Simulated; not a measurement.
**CH4BF3O: single points with varied inputs**

How do the results and run time of CH4BF3O respond when the settings are drawn wide?

Program: an electronic-structure code, Gaussian basis. Level of theory: the settings change from run to run. These are calculated values, not measurements.

## 1. The geometry

The structure was relaxed beforehand with PBE0-D4 in a triple-zeta def2 set.

SMILES `C[OH+][B-](F)(F)F`, 10 atoms, charge 0, spin multiplicity 1.

Atoms are counted from 1 here; the program's logs count them from 0.

Bond lengths: C1–O2 1.437 Å, C1–H7 1.089 Å, C1–H8 1.087 Å, C1–H9 1.090 Å, O2–B3 1.693 Å, O2–H10 0.964 Å, B3–F4 1.349 Å, B3–F5 1.353 Å, B3–F6 1.359 Å. Angles: O2–C1–H7 108.8°, O2–C1–H8 105.9°, O2–C1–H9 110.4°, H7–C1–H8 110.1°, H7–C1–H9 111.4°, H8–C1–H9 110.1°, C1–O2–B3 116.7°, C1–O2–H10 111.1°, B3–O2–H10 108.2°, O2–B3–F4 102.4°, O2–B3–F5 100.5°, O2–B3–F6 103.5°, F4–B3–F5 117.0°, F4–B3–F6 115.1°, F5–B3–F6 115.0°.

As a file:

```xyz
10
CH4BF3O
C     0.0075   -1.0334    0.8000
O     0.6541   -0.2120   -0.1863
B    -0.2771    1.0222   -0.8759
F    -1.1861    0.3322   -1.5958
F     0.6733    1.6926   -1.5676
F    -0.7774    1.6821    0.2020
H     0.6841   -1.8381    1.0841
H    -0.8758   -1.4416    0.3159
H    -0.2825   -0.4346    1.6631
H     1.4630    0.1796    0.1635
```

## 2. wB97/6-31G

Set apart from the defaults: finite nuclei.

The input, in.yaml:

```yaml
crystal:
  periodic: [false, false, false]
  atoms:
    - {symbol: C, position_ang: [0.007503, -1.033434, 0.799958]}
    - {symbol: O, position_ang: [0.654146, -0.212033, -0.186349]}
    - {symbol: B, position_ang: [-0.277126, 1.022246, -0.875880]}
    - {symbol: F, position_ang: [-1.186113, 0.332161, -1.595818]}
    - {symbol: F, position_ang: [0.673339, 1.692620, -1.567628]}
    - {symbol: F, position_ang: [-0.777412, 1.682109, 0.201986]}
    - {symbol: H, position_ang: [0.684065, -1.838130, 1.084125]}
    - {symbol: H, position_ang: [-0.875774, -1.441611, 0.315910]}
    - {symbol: H, position_ang: [-0.282511, -0.434625, 1.663091]}
    - {symbol: H, position_ang: [1.462981, 0.179598, 0.163504]}
basis:
  gaussian: {orbitals: 6-31G, nuclear_model: gaussian}
hamiltonian: {xc: {name: wB97}}
```

Launch:

```
> dft run in.yaml --threads 4 --pin off --events-out ev --progress --plain --max-ram 10444MiB
```

Output:

```text
Functional definition: wB97
  name "wB97"
  cite "Chai & Head-Gordon, J. Chem. Phys. 128, 084106 (2008) doi:10.1063/1.2834918"
  cite "Becke, J. Chem. Phys. 107, 8554 (1997) doi:10.1063/1.475007"
  parameter omega = 0.4/bohr
  parameter cx1 = 1.13116
  parameter cx2 = -2.74915
  parameter cx3 = 12.0900
  parameter cx4 = -5.71642
  parameter css1 = -2.55352
  parameter css2 = 11.8926
  parameter css3 = -26.9452
  parameter css4 = 17.0927
  parameter cos1 = 3.99051
  parameter cos2 = -17.0066
  parameter cos3 = 1.07292
  parameter cos4 = 8.88211
  # The coefficients of nought are those of the uniform gas.
  exchange = spin_sum(e_x_unif_sr(omega)*poly(b97_u_x, 1, cx1, cx2, cx3, cx4)) + exact_x_lr(omega)
  correlation = spin_sum(e_c_pw_same_spin*poly(b97_u_same, 1, css1, css2, css3, css4))
      + integral(e_c_pw_opposite_spin*poly(b97_u_opposite, 1, cos1, cos2, cos3, cos4))
681 factors; integrals over basis functions are off by at most 2.2e-4 eV
325 factors; integrals over basis functions are off by at most 1.4e-5 eV
mean field evaluation 1: about -11971.8488 eV, gradient 4.8e1 eV
mean field evaluation 2: about -11973.4543 eV, gradient 4.3e1 eV
mean field evaluation 4: about -11976.0184 eV, gradient 7.7e-1 eV
mean field evaluation 8: about -11975.9984 eV, gradient 8.9e-2 eV
mean field evaluation 16: about -11975.9984 eV, gradient 4.3e-5 eV
mean field -11975.99837881 eV, -440.1098227979 hartree, gradient 4.3e-5 eV, S^2 0.000000; 0 other end points of the search recorded, 0 dependent functions left out
reference -11975.99837295 eV, -440.1098225826 hartree; 25, 25 occupied and 37, 37 virtual orbitals, 681 factors
Total energy: -11975.99837295 eV, -440.1098225826 hartree
```

Run time: 0.6 s. Hardware: 4 threads of AMD EPYC 9R45, shared host.

## 3. wPBEh/x2c-TZVPPall

This run has the search for lower states set to full.

Changes to in.yaml since step 2:

```diff
@@ -14,3 +14,5 @@
 basis:
-  gaussian: {orbitals: 6-31G, nuclear_model: gaussian}
-hamiltonian: {xc: {name: wB97}}
+  gaussian: {orbitals: x2c-TZVPPall}
+hamiltonian: {xc: {name: wPBEh}}
+scf: {lower_state_search: full}
+output: {forces: true}
```

Launched as before.

Output (excerpt; [...] marks lines left out):

```text
Functional definition: wPBEh
  name "wPBEh"
  cite "Heyd, Scuseria & Ernzerhof, J. Chem. Phys. 118, 8207 (2003) doi:10.1063/1.1564060"
  cite "Krukau, Vydrov, Izmaylov & Scuseria, J. Chem. Phys. 125, 224106 (2006) doi:10.1063/1.2404663"
  cite "Heyd & Scuseria, J. Chem. Phys. 120, 7274 (2004) doi:10.1063/1.1668634"
  cite "Ernzerhof & Perdew, J. Chem. Phys. 109, 3313 (1998) doi:10.1063/1.476928"
  cite "Perdew, Burke & Ernzerhof, Phys. Rev. Lett. 77, 3865 (1996) doi:10.1103/PhysRevLett.77.3865"
  parent pbe
[...]
1205 factors; their error is unknown
97 factors; integrals over basis functions are off by at most 3.2e-7 eV
[...]
mean field -11984.73338962 eV, -440.4308285246 hartree, gradient 4.1e-5 eV, S^2 0.000000; 0 other end points of the search recorded, 0 dependent functions left out
[...]
Relativity: scalar
Atom 0 at     0.007503    -1.033434     0.799958 Å, force    -0.028254    -0.048330     0.051874 eV/Å
Atom 1 at     0.654146    -0.212033    -0.186349 Å, force     0.126690     0.046275     0.040328 eV/Å
Atom 2 at    -0.277126     1.022246    -0.875880 Å, force    -0.007821     0.016244    -0.014567 eV/Å
Atom 3 at    -1.186113     0.332161    -1.595818 Å, force    -0.024783    -0.016997    -0.020513 eV/Å
Atom 4 at     0.673339     1.692620    -1.567628 Å, force     0.023639     0.016410    -0.017313 eV/Å
Atom 5 at    -0.777412     1.682109     0.201986 Å, force    -0.015127     0.020224     0.027965 eV/Å
Atom 6 at     0.684065    -1.838130     1.084125 Å, force    -0.028229     0.029617    -0.007974 eV/Å
Atom 7 at    -0.875774    -1.441611     0.315910 Å, force     0.032761     0.012362     0.017532 eV/Å
Atom 8 at    -0.282511    -0.434625     1.663091 Å, force     0.010302    -0.026020    -0.031268 eV/Å
Atom 9 at     1.462981     0.179598     0.163504 Å, force    -0.089178    -0.049786    -0.046063 eV/Å
Dipole moment:     0.481551    -0.697144     0.721035 e Å
```

It took 1.7 s on 4 threads of AMD EPYC 9R45, shared host; peak memory 0.67 GiB.

Largest force 0.141 eV/Å, dipole 5.34 D.

## 4. SPW92/6-31G

Set apart from the defaults: coordinates scaled by 0.92.

The input, in.yaml:

```yaml
crystal:
  periodic: [false, false, false]
  atoms:
    - {symbol: C, position_ang: [0.006903, -0.950760, 0.735961]}
    - {symbol: O, position_ang: [0.601814, -0.195071, -0.171441]}
    - {symbol: B, position_ang: [-0.254956, 0.940466, -0.805810]}
    - {symbol: F, position_ang: [-1.091224, 0.305588, -1.468153]}
    - {symbol: F, position_ang: [0.619472, 1.557210, -1.442217]}
    - {symbol: F, position_ang: [-0.715219, 1.547540, 0.185827]}
    - {symbol: H, position_ang: [0.629340, -1.691079, 0.997395]}
    - {symbol: H, position_ang: [-0.805712, -1.326282, 0.290638]}
    - {symbol: H, position_ang: [-0.259910, -0.399855, 1.530044]}
    - {symbol: H, position_ang: [1.345943, 0.165230, 0.150424]}
basis:
  gaussian: {orbitals: 6-31G}
hamiltonian: {xc: {name: SPW92}}
output: {forces: true}
```

Same command.

Output (excerpt; [...] marks lines left out):

```text
Functional definition: SPW92
  name "SPW92"
  cite "Dirac, Proc. Camb. Phil. Soc. 26, 376 (1930) doi:10.1017/S0305004100016108"
  cite "Slater, Phys. Rev. 81, 385 (1951) doi:10.1103/PhysRev.81.385"
  cite "Perdew & Wang, Phys. Rev. B 45, 13244 (1992) doi:10.1103/PhysRevB.45.13244"
[...]
681 factors; integrals over basis functions are off by at most 2.7e-4 eV
[...]
mean field -11890.58766679 eV, -436.9710370246 hartree, gradient 3.4e-5 eV, S^2 0.000000; 0 other end points of the search recorded, 0 dependent functions left out
[...]
reference -11890.58768593 eV, -436.9710377281 hartree; 25, 25 occupied and 37, 37 virtual orbitals, 681 factors
Total energy: -11890.58768593 eV, -436.9710377281 hartree
Atom 0 at     0.006903    -0.950760     0.735961 Å, force    -0.455903    -1.065584     0.779558 eV/Å
Atom 1 at     0.601814    -0.195071    -0.171441 Å, force    -1.026159    -0.480513    -4.179901 eV/Å
Atom 2 at    -0.254956     0.940466    -0.805810 Å, force     1.586698    -2.356157     0.792300 eV/Å
Atom 3 at    -1.091224     0.305588    -1.468153 Å, force    -6.156113    -4.458904    -4.835279 eV/Å
Atom 4 at     0.619472     1.557210    -1.442217 Å, force     6.165612     4.534601    -4.589519 eV/Å
Atom 5 at    -0.715219     1.547540     0.185827 Å, force    -3.254265     4.312618     7.024359 eV/Å
Atom 6 at     0.629340    -1.691079     0.997395 Å, force     2.411078    -3.455520     1.368111 eV/Å
Atom 7 at    -0.805712    -1.326282     0.290638 Å, force    -3.732475    -1.874580    -1.684081 eV/Å
Atom 8 at    -0.259910    -0.399855     1.530044 Å, force    -1.392885     2.206284     3.679647 eV/Å
Atom 9 at     1.345943     0.165230     0.150424 Å, force     5.854412     2.637755     1.644805 eV/Å
Dipole moment:     0.511031    -0.639289     0.740659 e Å
```

Run time: 0.25 s. Hardware: 4 threads of AMD EPYC 9R45, shared host.

Largest force 9.009 eV/Å, dipole 5.30 D.

## 5. SVWN5/STO-3G

The input, in.yaml:

```yaml
crystal:
  periodic: [false, false, false]
  atoms:
    - {symbol: C, position_ang: [0.007503, -1.033434, 0.799958]}
    - {symbol: O, position_ang: [0.654146, -0.212033, -0.186349]}
    - {symbol: B, position_ang: [-0.277126, 1.022246, -0.875880]}
    - {symbol: F, position_ang: [-1.186113, 0.332161, -1.595818]}
    - {symbol: F, position_ang: [0.673339, 1.692620, -1.567628]}
    - {symbol: F, position_ang: [-0.777412, 1.682109, 0.201986]}
    - {symbol: H, position_ang: [0.684065, -1.838130, 1.084125]}
    - {symbol: H, position_ang: [-0.875774, -1.441611, 0.315910]}
    - {symbol: H, position_ang: [-0.282511, -0.434625, 1.663091]}
    - {symbol: H, position_ang: [1.462981, 0.179598, 0.163504]}
basis:
  gaussian: {orbitals: STO-3G}
hamiltonian: {xc: {name: SVWN5}}
```

Same command.

Output:

```text
Functional definition: SVWN5
  name "SVWN5"
  cite "Dirac, Proc. Camb. Phil. Soc. 26, 376 (1930) doi:10.1017/S0305004100016108"
  cite "Slater, Phys. Rev. 81, 385 (1951) doi:10.1103/PhysRev.81.385"
  cite "Vosko, Wilk & Nusair, Can. J. Phys. 58, 1200 (1980) doi:10.1139/p80-159"
  exchange = slater_x
  correlation = vwn5_c
494 factors; integrals over basis functions are off by at most 5.7e-5 eV
mean field evaluation 1: about -11725.1522 eV, gradient 1.7e1 eV
mean field evaluation 2: about -11724.5948 eV, gradient 2.4e1 eV
mean field evaluation 4: about -11726.1729 eV, gradient 1.0e0 eV
mean field evaluation 8: about -11726.0661 eV, gradient 2.7e-2 eV
mean field -11726.06613736 eV, -430.9249823349 hartree, gradient 5.6e-5 eV, S^2 0.000000; 0 other end points of the search recorded, 0 dependent functions left out
reference -11726.06615580 eV, -430.9249830127 hartree; 25, 25 occupied and 9, 9 virtual orbitals, 494 factors
Total energy: -11726.06615580 eV, -430.9249830127 hartree
```

Wall time 0.15 s (4 threads of AMD EPYC 9R45, shared host).

## 6. CAM-B3LYP/aug-cc-pVTZ

This run has D3(BJ) with three-body dispersion, the search for lower states set to full.

Changes to in.yaml since step 5:

```diff
@@ -14,3 +14,4 @@
 basis:
-  gaussian: {orbitals: STO-3G}
-hamiltonian: {xc: {name: SVWN5}}
+  gaussian: {orbitals: aug-cc-pVTZ}
+hamiltonian: {xc: {name: CAM-B3LYP}, dispersion: d3bjatm}
+scf: {lower_state_search: full}
```

Same command.

Output (excerpt; [...] marks lines left out):

```text
Functional definition: CAM-B3LYP
  name "CAM-B3LYP"
  cite "Yanai, Tew & Handy, Chem. Phys. Lett. 393, 51 (2004) doi:10.1016/j.cplett.2004.06.011"
  cite "Iikura, Tsuneda, Yanai & Hirao, J. Chem. Phys. 115, 3540 (2001) doi:10.1063/1.1383587"
  cite "Becke, Phys. Rev. A 38, 3098 (1988) doi:10.1103/PhysRevA.38.3098"
  cite "Lee, Yang & Parr, Phys. Rev. B 37, 785 (1988) doi:10.1103/PhysRevB.37.785"
  cite "Vosko, Wilk & Nusair, Can. J. Phys. 58, 1200 (1980) doi:10.1139/p80-159"
[...]
  # Exact exchange under (alpha + beta erf(omega r))/r, Becke's under what is left of 1/r.
[...]
1525 factors; their error is unknown
521 factors; integrals over basis functions are off by at most 2.3e-5 eV
[...]
mean field -11982.90778094 eV, -440.3637386430 hartree, gradient 3.6e-5 eV, S^2 0.000000; 0 other end points of the search recorded, 0 dependent functions left out
reference -11982.90792348 eV, -440.3637438812 hartree; 25, 25 occupied and 343, 343 virtual orbitals, 1525 factors
Total energy: -11983.01645281 eV, -440.3677322604 hartree
```

Run time: 2.8 s. Hardware: 4 threads of AMD EPYC 9R45, shared host; peak memory 1.2 GiB.

(Part 1 of 2 ends here.)
